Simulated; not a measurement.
**MgSiH2O4: one candidate structure**

Aim: relax MgSiH2O4 from this start, structure listed in a database for this formula (Pm, No. 6), and see where it ends.

Program: an electronic-structure code. Level of theory: DFT PBE, scalar-relativistic, plane waves, PAW. These are calculated values, not measurements.

## Step 1: The starting structure

Symmetry: Pm, No. 6, monoclinic system. The conventional cell has a = 4.335 Å, b = 2.860 Å, c = 4.801 Å, α = 90.00°, β = 93.34°, γ = 90.00°. Mg (site symmetry m) has 6 O at 2.00 to 2.20 Å as nearest neighbours. Si (site symmetry m) is surrounded by 6 O at 1.71 to 1.94 Å. H (site symmetry m) is surrounded by 1 O at 1.05 Å. H (site symmetry m) has 1 O at 1.06 Å as nearest neighbours. Around O (site symmetry m) lie 1 H at 1.50 Å and 1 Si at 1.71 Å and 2 Mg at 2.00 Å. O (site symmetry m) has 1 H at 1.06 Å as nearest neighbours. Around O (site symmetry m) lie 1 H at 1.05 Å. 

Structure file:

```cif
data_structure
_symmetry_space_group_name_H-M 'P 1'
_symmetry_Int_Tables_number 1
_cell_length_a 4.3351
_cell_length_b 2.8596
_cell_length_c 4.8011
_cell_angle_alpha 90.000
_cell_angle_beta 93.342
_cell_angle_gamma 90.000
_cell_volume 59.42
loop_
_atom_site_label
_atom_site_type_symbol
_atom_site_fract_x
_atom_site_fract_y
_atom_site_fract_z
_atom_site_occupancy
Mg1 Mg 0.50036 0.50000 0.47539 1
Si1 Si 0.00098 0.00000 0.00247 1
H1 H 0.97852 0.00000 0.51691 1
H2 H 0.46535 0.50000 0.97146 1
O1 O 0.22371 0.00000 0.30909 1
O2 O 0.24809 0.50000 0.85942 1
O3 O 0.80259 0.00000 0.65865 1
O4 O 0.77189 0.50000 0.10642 1
```

## Step 2: Probe: one point at the start

Contents of input.yaml:

```yaml
crystal:
  lattice:
    - [4.335054, 0.0, 0.0]
    - [0.0, 2.859608, 0.0]
    - [-0.279885, 0.0, 4.792977]
  atoms:
    - { symbol: Mg, position: [0.500358, 0.5, 0.475387] }
    - { symbol: Si, position: [0.000984, 0.0, 0.002469] }
    - { symbol: H, position: [0.978517, 0.0, 0.516908] }
    - { symbol: H, position: [0.465354, 0.5, 0.971458] }
    - { symbol: O, position: [0.223706, 0.0, 0.309092] }
    - { symbol: O, position: [0.248094, 0.5, 0.859423] }
    - { symbol: O, position: [0.802593, 0.0, 0.658646] }
    - { symbol: O, position: [0.771894, 0.5, 0.106416] }
basis:
  ecutwfc: 420
kpoints:
  mp_grid: { grid: [4, 6, 4] }
hamiltonian:
  xc: pbe
scf:
  occupations: { method: gaussian, width: 0.1 }
  lower_state_search: "off"
output:
  forces: true
  stress: true
  eigenvalues: true
```

Command:

```console
dft run input.yaml --threads 1 --pin off --max-ram 2560MiB --backend cpu --events-out ev --progress --plain --runs-dir out
```

What it wrote (excerpt; [...] marks lines left out):

```text
Warning: RAYON_NUM_THREADS=1 ignored (pool sized by the plan → 1); use --threads N
[...]
Pseudopotentials: kind: paw
Pseudopotential: Mg, paw, valence charge 10, recommended cutoff 420 eV (normal), Mg.paw
Pseudopotential: Si, paw, valence charge 4, recommended cutoff 420 eV (normal), Si.paw
Pseudopotential: H, paw, valence charge 1, recommended cutoff 420 eV (normal), H.paw
Pseudopotential: O, paw, valence charge 6, recommended cutoff 420 eV (normal), O.paw
Functional definition: PBE
[...]
Crystal: 8 atoms, lattice volume = 59.416 Å³
Basis set: ecut = 420 eV, 1167 PW (Γ), exchange–correlation on 60×40×72 points (8 copies of the dense FFT grid, shifted against one another)
[...]
E sigma→0 (E₀):  -4867.237127 eV
Fermi energy:    9.328216 eV
[...]
--- Forces (eV/Å), atoms counted from 1 ---
  atom   1  Mg     0.00861845     0.00000000    -0.04319854
  atom   2  Si     0.04103909     0.00000000     0.05698234
  atom   3  H     -0.07943791     0.00000000     0.09272470
  atom   4  H     -0.17738136     0.00000000    -0.09926171
  atom   5  O      0.06728281     0.00000000    -0.07540991
  atom   6  O      0.13316637     0.00000000     0.03734900
  atom   7  O     -0.01521012     0.00000000     0.02090596
  atom   8  O      0.02193653     0.00000000     0.00991027
[...]
--- Stress (GPa, compression-positive) ---
       -0.154826       0.000000      -0.333838
        0.000000      -0.175093       0.000000
       -0.333837       0.000000      -0.047583
  P = ⅓ Tr σ = -0.1258 GPa (-1.258 kbar)
--- Band table (eV; the first three rows and the last of 40) ---
[... band rows left out ...]
[...]
```

It took 6.1 s on 1 thread of Arm Neoverse V1, shared host; peak memory 0.34 GiB.

Read-out: pressure -0.1 GPa, largest force 0.20 eV/Å, gap on this mesh 4.79 eV. The gap decides the next run's mesh: 6×8×6 points and a smearing of 0.02 eV.

[end of part 1 of 3]
